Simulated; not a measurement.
Geometry optimisation, DFT PBEsol, scalar-relativistic, plane waves, PAW.

The input (input.yaml):

```yaml
accuracy: low
crystal:
  lattice:
    - [-2.49, 4.312807, 5.46]
    - [4.98, 0.0, 5.46]
    - [4.98, 8.625613, 0.0]
  atoms:
    - { symbol: Si, position: [0.0977833, 0.5688833, 0.9511083] }
    - { symbol: Si, position: [0.4022167, 0.9311167, 0.0344417] }
    - { symbol: Si, position: [0.0, 0.0, 0.26445] }
    - { symbol: O, position: [0.3195333, 0.4657332, 0.9732834] }
    - { symbol: O, position: [0.1804668, 0.0342667, 0.1159166] }
    - { symbol: O, position: [0.9321166, 0.5198166, 0.1070417] }
    - { symbol: O, position: [0.5737501, 0.3076501, 0.140025] }
    - { symbol: O, position: [0.9262499, 0.1923499, 0.330725] }
    - { symbol: O, position: [0.5678834, 0.9801834, 0.0830083] }
    - { symbol: Si, position: [0.0977833, 0.5688833, 0.4511083] }
    - { symbol: Si, position: [0.4022167, 0.9311167, 0.5344417] }
    - { symbol: Si, position: [0.0, 0.0, 0.76445] }
    - { symbol: O, position: [0.3195333, 0.4657332, 0.4732834] }
    - { symbol: O, position: [0.1804667, 0.0342668, 0.6159166] }
    - { symbol: O, position: [0.9321166, 0.5198166, 0.6070417] }
    - { symbol: O, position: [0.5737501, 0.3076501, 0.640025] }
    - { symbol: O, position: [0.9262499, 0.1923499, 0.830725] }
    - { symbol: O, position: [0.5678834, 0.9801834, 0.5830083] }
    - { symbol: Si, position: [0.5977833, 0.0688833, 0.2011083] }
    - { symbol: Si, position: [0.9022167, 0.4311167, 0.2844417] }
    - { symbol: Si, position: [0.5, 0.5, 0.51445] }
    - { symbol: O, position: [0.8195332, 0.9657332, 0.2232834] }
    - { symbol: O, position: [0.6804667, 0.5342667, 0.3659166] }
    - { symbol: O, position: [0.4321166, 0.0198166, 0.3570417] }
    - { symbol: O, position: [0.0737501, 0.8076501, 0.390025] }
    - { symbol: O, position: [0.4262499, 0.6923499, 0.580725] }
    - { symbol: O, position: [0.0678834, 0.4801834, 0.3330083] }
    - { symbol: Si, position: [0.5977833, 0.0688833, 0.7011083] }
    - { symbol: Si, position: [0.9022167, 0.4311167, 0.7844417] }
    - { symbol: Si, position: [0.5, 0.5, 0.01445] }
    - { symbol: O, position: [0.8195332, 0.9657332, 0.7232834] }
    - { symbol: O, position: [0.6804668, 0.5342667, 0.8659166] }
    - { symbol: O, position: [0.4321166, 0.0198166, 0.8570417] }
    - { symbol: O, position: [0.0737501, 0.8076501, 0.890025] }
    - { symbol: O, position: [0.4262499, 0.6923499, 0.080725] }
    - { symbol: O, position: [0.0678834, 0.4801834, 0.8330083] }
    - { symbol: As, position: [0.1058918, 0.7557, 0.6688583], spin: 1.0 }
magnetization:
  spin_polarized: true
basis:
  ecutwfc: 420.0
kpoints:
  mp_grid: { grid: [2, 2, 1] }
hamiltonian:
  xc: pbesol
  pseudopotentials: { kind: paw, paw: { folder: soft_1 } }
scf:
  occupations: { method: fermi_dirac, width: 0.05 }
  lower_state_search: "off"
relax:
  f_tol: 0.08
  max_steps: 25
  adjacent_minimum: "off"
output:
  write_density: true
  write_potential: true
  elf: true
  volumetric_format: npy
```

Run as:

```bash
$ dft run input.yaml --threads 4 --pin off --max-ram 10240MiB --backend cpu --events-out ev --progress --plain --runs-dir out
```

Question: Where does it end, and by what steps?

Answer: The run converged. Limits of this set-up: coarse k mesh, PAW files made for another functional, a small cell, in which the defect meets its images, a typed lattice constant that wasn't relaxed here, low accuracy level. After 20 steps the energy has fallen by 5.160 eV; As37 moved furthest, 0.86 Å. Joined: Si21–As37 (3.14 → 2.39 Å).

```csv
step,energy less start (eV),largest force component (eV/Å),accepted
0,0.0000,6.566,yes
1,-2.7221,2.396,yes
2,-4.2380,1.401,yes
3,-4.5337,0.770,yes
4,-4.8837,0.352,yes
5,-4.9734,0.396,yes
6,-5.0052,1.075,yes
7,-5.0787,0.414,yes
8,-5.1194,0.173,yes
9,-5.1252,0.101,yes
10,-5.1305,0.096,yes
11,-5.1385,0.105,yes
12,-5.1434,0.099,yes
13,-5.1495,0.083,yes
14,-5.1420,0.318,no
15,-5.1508,0.185,yes
16,-5.1509,0.317,yes
17,-5.1578,0.085,yes
18,-5.1583,0.090,yes
19,-5.1363,0.467,no
20,-5.1604,0.026,yes
```

```xyz
37
Lattice="-2.4900 4.3128 5.4600 4.9800 0.0000 5.4600 4.9800 8.6256 0.0000" Properties=species:S:1:pos:R:3
Si 7.585 8.655 3.511
Si 3.806 2.002 7.234
Si 1.256 2.237 -0.089
O 6.506 9.708 4.127
O 0.234 1.665 1.043
O 0.898 5.004 7.749
O 0.623 3.459 4.887
O 0.196 6.911 6.040
O 3.994 3.264 8.228
Si 4.660 4.326 3.637
Si 6.447 6.328 7.602
Si 3.766 6.723 0.024
O 3.593 5.282 4.422
O 2.926 6.358 1.412
O 3.133 9.347 7.966
O 3.378 8.066 4.910
O 2.808 11.205 6.083
O 6.404 7.527 8.675
Si -0.071 4.251 3.660
Si 1.280 6.457 7.157
Si 3.859 6.578 5.428
O 3.954 5.430 9.679
O 2.754 6.272 6.584
O 1.138 4.880 2.767
O 5.628 3.588 4.717
O 5.203 6.617 6.549
O 3.732 3.234 2.893
Si 2.396 8.695 3.791
Si 3.830 10.543 7.123
Si 1.281 2.077 5.395
O 6.383 9.793 9.895
O 5.202 10.015 6.433
O 3.305 9.326 2.600
O 8.648 8.150 4.645
O 2.684 2.387 6.129
O 6.769 7.410 2.749
As 6.124 6.721 4.690
```

Whether the end is a true minimum wasn't checked by a vibrational analysis.

Time of the run: 4.3 min on 4 threads of Arm Neoverse V2, with other jobs on the host, peak memory 1.7 GiB.
